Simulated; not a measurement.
# BiPt: LAPW beside PAW, part 2 of 2

The same cell of BiPt is computed with LAPW, all electrons, PAW on the default files and datasets made for this crystal, to set the results side by side.

DFT PBE; a database cell (COD). «Crystal datasets» are all-electron PAW datasets made for this crystal. Earlier steps stand in the parts before.

### Step 3. PAW on the default files

Input file input.yaml:

```yaml
crystal:
  lattice:
    - [4.3150001657, 0.0, 0.0]
    - [-2.1575000829, 3.7368997608, 0.0]
    - [0.0, 0.0, 5.49]
  atoms:
    - { symbol: Bi, position: [0.3333333333, 0.6666666667, 0.25] }
    - { symbol: Bi, position: [0.6666666667, 0.3333333333, 0.75] }
    - { symbol: Pt, position: [0.0, 0.0, 0.0] }
    - { symbol: Pt, position: [0.0, 0.0, 0.5] }
kpoints:
  mp_grid: { grid: [10, 10, 7] }
  band_path:
    path:
      - [0.0, 0.0, 0.0]
      - [0.5, 0.0, 0.0]
      - [0.3333333333, 0.3333333333, 0.0]
      - [0.0, 0.0, 0.0]
      - [0.0, 0.0, 0.5]
      - [0.5, 0.0, 0.5]
      - [0.3333333333, 0.3333333333, 0.5]
      - [0.0, 0.0, 0.5]
      - [0.5, 0.0, 0.5]
    npoints: 8
scf:
  occupations: { method: fermi_dirac, width: 0.05 }
hamiltonian:
  xc: pbe
  pseudopotentials: { kind: paw }
output:
  forces: true
  stress: true
  eigenvalues: true
  efg: { contact_densities: true }
  populations: true
  bader: true
  dos: { projected: true, de: 0.2, e_range: [-14, 8] }
```

Standard output:

```text
Pt, Bi: output.efg is read without spin–orbit coupling, which moves field gradients at and beside such atoms by some per cent and up to a factor of two; PAW files take it under magnetization.noncollinear and magnetization.spin_orbit
Engine: dft
Pseudopotentials: kind: paw
Pseudopotential: Bi, paw, valence charge 15, recommended cutoff 420 eV (normal)
Pseudopotential: Pt, paw, valence charge 18, recommended cutoff 420 eV (normal)
Functional definition: PBE
  parameter kappa = 0.804
  parameter beta = 0.06672455060314922
  exchange = pbe_x(kappa = kappa, mu = beta*pi^2/3)
  correlation = pbe_c(beta = beta)
Crystal: 4 atoms, lattice volume = 88.525 Å³
Basis set: ecut = 420 eV, 1753 PW (Γ), exchange–correlation on 60×60×80 points (8 copies of the dense FFT grid, shifted against one another)
Bands: 40, of which v1, the nominal top of the filled ones, is band 33 counted from 1 (32 counted from 0)
Symmetry: 24 space group operations
Space group: P63/mmc (ITA 194), of the structure as read, at distance tolerance 4.5e-5 Å
k-points: 56 of 700
Non-local potential: Bi, projectors of the file, l = 0: 2, l = 1: 2, l = 2: 2, l = 3: 2
Non-local potential: Pt, projectors of the file, l = 0: 3, l = 1: 2, l = 2: 2, l = 3: 1
PAW form: soft (Blöchl's): semilocal exchange-correlation on the pseudo side does not see the compensation charge
PAW one-centre angular grid: Bi, 590 points (default); XC on 64 Gauss nodes
PAW one-centre angular grid: Pt, 590 points (default); XC on 64 Gauss nodes
Initial density: superposition of atomic densities (neutral atoms: chi_scale 0, normalization atom), corrected by the library's trained network
Initial wavefunctions: pseudopotential atomic-orbital guess
Functional: x = pbe(κ = 0.804, μ = 0.2195149727645171), c = pbe(β = 0.06672455060314922)
SCF iter   1: F=—  HF=-49840.074047 eV  |F-HF|=—  |Δ(HF+E_count)|=         —  Δρ=2.60e-3  dr2=4.04e-3  ethr=1.77e-3  ⟨swp⟩=6.4  Hψ=8859  notcnv=0  defer=9
preconditioner: auto → LDOS  [metal: Δε(μ)=0.043 eV  Ē_g=15.963 eV  σ=0.050 eV  W_gap=0.21  n_scr=22 (ndim 8)  ℏωp=27.9 eV  f_vac=0.017  D(μ)=1.66/eV (n_scr^D=8)  β→1.0]
SCF iter   2: F=—  HF=-49840.075509 eV  |F-HF|=—  |Δ(HF+E_count)|=   1.46e-3  Δρ=1.21e-3  dr2=1.54e-3  ethr=6.12e-6  ⟨swp⟩=2.3  Hψ=4572  notcnv=0  defer=52
SCF iter   3: F=—  HF=-49840.075157 eV  |F-HF|=—  |Δ(HF+E_count)|=   3.52e-4  Δρ=2.16e-4  dr2=3.30e-5  ethr=2.34e-6  ⟨swp⟩=2.8  Hψ=3937  notcnv=0  defer=52
SCF iter   4: F=—  HF=-49840.075166 eV  |F-HF|=—  |Δ(HF+E_count)|=   9.55e-6  Δρ=4.82e-5  dr2=1.59e-6  ethr=4.99e-8  ⟨swp⟩=2.0  Hψ=3902  notcnv=0  defer=52
iter 5 did not close the SCF: its close was put off for the readings that it lacked (scf_convergence_deferred on its scf_iter line)
SCF iter   5: F=-49840.075166 eV  HF=-49840.075166 eV  |F-HF|=1.06e-8  |Δ(HF+E_count)|=   2.13e-7  Δρ=8.80e-6  dr2=4.46e-8  ethr=2.41e-9  ⟨swp⟩=2.1  Hψ=3495  notcnv=0  defer=52
SCF iter   6: F=-49840.075166 eV  HF=-49840.075166 eV  |F-HF|=3.64e-11  |Δ(HF+E_count)|=   2.85e-8  Δρ=1.56e-6  dr2=1.63e-9  ethr=6.75e-11  ⟨swp⟩=7.4  Hψ=9279  notcnv=0
SCF 1 converged in 6 iterations: F = -49840.075166 eV  dr2 = 1.63e-9
NSCF: frozen V_eff on 65 k-points
SCF converged after 6 iterations
Free energy (F): -49840.075166 eV
Harris-Foulkes:  -49840.075166 eV  (|F-HF|=3.64e-11)
Internal energy: -49840.061085 eV  (E = F + TS)
E sigma→0 (E₀):  -49840.068126 eV
Entropy (-TS):   -0.014081 eV (-3.520 meV/atom)
Fermi energy:    16.371413 eV
--- Per-component energies (eV) ---
  E_band       = -540.645421
  E_kinetic    = 1889.560468
  E_local      = -6804.228394  (includes V_loc(G=0)·N_el)
  E_nonlocal   = 1523.613026
  E_hartree    = 2451.843618
  E_xc         = -828.635309
  E_vxc        = -897.769014  (∫ρ·V_xc dr)
  E_paw        = -40238.547117  (= ΣΔE_a)
  E_vpaw       = -1155.506726  (= ΣTr[D̂ρ^β])
  E_aug_tail   = -0.000478  (compensation charges beyond the density's cutoff)
  E_ewald      = -7833.666899
  E_smearing   = -0.014081  (= −TS)
  E_closure    = 0.000000  (closes the sum)
  Σ components = -49840.075166   (vs F -49840.075166, Δ=0.00e0)
--- Forces (eV/Å), atoms counted from 1 ---
  atom   1  Bi    -0.00000000     0.00000000    -0.00000000
  atom   2  Bi     0.00000000    -0.00000000     0.00000000
  atom   3  Pt     0.00000000     0.00000000    -0.00000000
  atom   4  Pt    -0.00000000     0.00000000     0.00000000
  max |Σ_I F_I| component: 4.63e-18 eV/Å
--- Stress (GPa, compression-positive) ---
        8.479032      -0.000000       0.000000
       -0.000000       8.479032      -0.000000
        0.000000      -0.000000       8.017644
  P = ⅓ Tr σ = 8.3252 GPa (83.252 kbar)
--- PAW observables at the nuclei: V_zz in 10²¹ V/m², potentials from the cell's mean, atoms counted from 1 ---
  atom   1  Bi V_zz =    +1.449576   η = 0.0000   by run symmetry: allowed
            electrostatic potential = -17838.306357 V   contact ρ = 17906263.963531 e/Å³
  atom   2  Bi V_zz =    +1.449576   η = 0.0000   by run symmetry: allowed
            electrostatic potential = -17838.306357 V   contact ρ = 17906263.963531 e/Å³
  atom   3  Pt V_zz =   -11.884774   η = 0.0000   by run symmetry: allowed
            electrostatic potential = -16121.631022 V   contact ρ = 12084544.865607 e/Å³
  atom   4  Pt V_zz =   -11.884774   η = 0.0000   by run symmetry: allowed
            electrostatic potential = -16121.631022 V   contact ρ = 12084544.865607 e/Å³
--- Band table (eV; the first three rows and the last of 56) ---
  k-point 0: bands = ["-81.9920", "-81.9788", "-36.4612", "-36.2358", "-36.2358", "-36.2084", "-36.2084", "-36.1776", "-6.6954", "-6.6954", "-6.6568", "-6.6568", "-6.6481", "-6.6449", "-6.6449", "-6.6237", "-6.6006", "-6.6006", "2.9599", "6.1323", "10.0733", "10.8739", "10.9489", "10.9489", "12.3647", "12.3647", "13.3580", "13.3580", "14.6226", "14.6226", "16.6473", "16.6473", "17.4219", "18.3347", "18.6565", "19.2687", "19.9072", "19.9072", "22.1003", "22.1003"]
  k-point 1: bands = ["-81.9913", "-81.9795", "-36.4474", "-36.2344", "-36.2344", "-36.2097", "-36.2097", "-36.1919", "-6.6932", "-6.6932", "-6.6584", "-6.6584", "-6.6467", "-6.6431", "-6.6431", "-6.6247", "-6.6031", "-6.6031", "3.0590", "5.8229", "10.4754", "11.0375", "11.0375", "11.0404", "12.4368", "12.4368", "13.1986", "13.1986", "14.3532", "14.3532", "16.7063", "17.0087", "17.0087", "17.4760", "19.2508", "19.8334", "19.8334", "19.8902", "22.1456", "22.1456"]
  k-point 2: bands = ["-81.9895", "-81.9813", "-36.4085", "-36.2317", "-36.2306", "-36.2306", "-36.2135", "-36.2135", "-6.6872", "-6.6872", "-6.6631", "-6.6631", "-6.6429", "-6.6377", "-6.6377", "-6.6277", "-6.6101", "-6.6101", "3.3514", "5.1558", "11.2971", "11.2971", "11.3774", "11.5094", "12.6464", "12.6464", "12.7725", "12.7725", "13.8647", "13.8647", "15.5660", "16.2091", "17.7417", "17.7417", "19.5931", "19.5931", "20.1912", "20.5511", "22.2800", "22.2800"]
  k-point 55: bands = ["-81.9869", "-81.9839", "-36.3519", "-36.2889", "-36.2261", "-36.2258", "-36.2199", "-36.2197", "-6.6712", "-6.6688", "-6.6666", "-6.6469", "-6.6456", "-6.6406", "-6.6352", "-6.6335", "-6.6057", "-6.6054", "5.0554", "5.1042", "10.4763", "10.9031", "11.1122", "11.6148", "12.3249", "12.4657", "12.8130", "13.2905", "13.2982", "13.4113", "14.1724", "14.2488", "14.8389", "15.0401", "20.1056", "20.8365", "21.8515", "21.9253", "22.7839", "23.3559"]
--- Löwdin populations: 4 sites ---
  site symbol       q [e]
     0     Bi     14.9359
     1     Bi     14.9359
     2     Pt     17.9041
     3     Pt     17.9041
  spilling = 0.004847 (of n_electrons = 66.000000)
--- Bader charges: 4 sites ---
  site symbol  charge [e]  shift [e]
     0     Bi      0.7161     0.0000
     1     Bi      0.7161     0.0000
     2     Pt     -0.7161     0.0000
     3     Pt     -0.7161     0.0000
  estimated error of the sums over rays = 3.9e-4 e
```

It took 38 s on 1 thread, shared host.

Read from it: pressure 8.33 GPa; no gap; Vzz Bi1 1.45 (η = 0.00), Pt3 -11.88 (η = 0.00) (10²¹ V/m²).

```
atom  Bader charge (e)  basin volume (Å³)
 Bi1             +0.72              22.48
 Pt3             -0.72              21.79
```

### Step 4. Datasets made for this crystal

Changes to input.yaml since step 3:

```diff
@@ -28,3 +28,3 @@
   xc: pbe
-  pseudopotentials: { kind: paw }
+  pseudopotentials: { kind: all_electron, datasets: crystal }
 output:
@@ -34,4 +34 @@
   efg: { contact_densities: true }
-  populations: true
-  bader: true
-  dos: { projected: true, de: 0.2, e_range: [-14, 8] }
```

Standard output (excerpt; [...] marks lines left out):

```text
[...]
band count auto-derived: 31 (N_el = 50.0; filled up to band 25; 30 by the electrons, moments and atoms)
Pt, Bi: output.efg is read without spin–orbit coupling, which moves field gradients at and beside such atoms by some per cent and up to a factor of two; PAW files take it under magnetization.noncollinear and magnetization.spin_orbit
[...]
[... 1 set-up line as earlier in the session ...]
Pseudopotential: Bi, paw, valence charge 15, recommended cutoff 280 eV (normal), Koelling and Harmon's equation, gaussian nucleus
Pseudopotential: Pt, paw, valence charge 18, recommended cutoff 280 eV (normal), Koelling and Harmon's equation, gaussian nucleus
[... 1 set-up line as earlier in the session ...]
[...]
Crystal: 4 atoms, lattice volume = 88.525 Å³
Basis set: ecut = 280 eV, 945 PW (Γ), exchange–correlation on 48×48×60 points (8 copies of the dense FFT grid, shifted against one another)
[...]
       -0.000000       8.492745      -0.000000
        0.000000      -0.000000       8.024715
  P = ⅓ Tr σ = 8.3367 GPa (83.367 kbar)
  It holds what live shells' own plane waves past their cutoff add
--- PAW observables at the nuclei: V_zz in 10²¹ V/m², potentials from the cell's mean, atoms counted from 1 ---
  atom   1  Bi V_zz =    +1.601971   η = 0.0000   by run symmetry: allowed
            electrostatic potential = -17838.205429 V   contact ρ = 17893766.629767 e/Å³
  atom   2  Bi V_zz =    +1.601971   η = 0.0000   by run symmetry: allowed
            electrostatic potential = -17838.205429 V   contact ρ = 17893766.629767 e/Å³
  atom   3  Pt V_zz =   -12.171565   η = 0.0000   by run symmetry: allowed
            electrostatic potential = -16121.639164 V   contact ρ = 12077614.241564 e/Å³
  atom   4  Pt V_zz =   -12.171565   η = 0.0000   by run symmetry: allowed
            electrostatic potential = -16121.639164 V   contact ρ = 12077614.241564 e/Å³
--- Band table (eV; the first three rows and the last of 56) ---
[... band rows left out ...]
[...]
```

Wall time 47 s (1 thread, shared host).

Result: pressure 8.34 GPa; no gap; Vzz Bi1 1.60 (η = 0.00), Pt3 -12.17 (η = 0.00) (10²¹ V/m²).

```
atom  contact density (e/Å³)
 Bi1            1.789377e+07
 Pt3            1.207761e+07
```

### Step 5. Side by side

| method | pressure (GPa) | Vzz Bi1 (10²¹ V/m²) | Vzz Pt3 (10²¹ V/m²) | SCF cycles, all passes |
| --- | --- | --- | --- | --- |
| LAPW | 8.34 | – | – | 8 |
| PAW | 8.33 | 1.45 | -11.88 | 6 |
| crystal datasets | 8.34 | 1.60 | -12.17 | 10 |

### Step 6. What came out

This closing draws on all 2 parts.

| quantity | value |
| --- | --- |
| pressure | LAPW 8.34, PAW 8.33, crystal datasets 8.34 GPa |
| gap (LAPW) | none |
| Bader charges (PAW) | Bi1 +0.72, Pt3 -0.72 e |

What this shows: The pressure of 8.3 GPa pushes the cell to expand, with the atoms held in place. There is no gap at this level; the crystal is a metal here. Within 0.3 eV of the Fermi level the largest projected share is Bi 6p (51 %). The projection holds only the free atom's occupied shells (Bi 6s, Bi 6p, Pt 6s, Pt 5d in this range). The field gradient at Pt3, the largest by crystal datasets, is -11.88 by PAW and -12.17 by crystal datasets (10²¹ V/m²), within 5 %. No spin–orbit coupling: at heavy atoms the gradients can be off by tens of per cent for that reason. In pressure, PAW differs from LAPW by -0.01 GPa. The price, with the outputs that each input asks for: 3.4 min for LAPW against 38 s for PAW, about 5 to one. Spin-orbit coupling is left out, though the cell holds Bi; in elements this heavy it can shift bands and gaps by tenths of an eV.
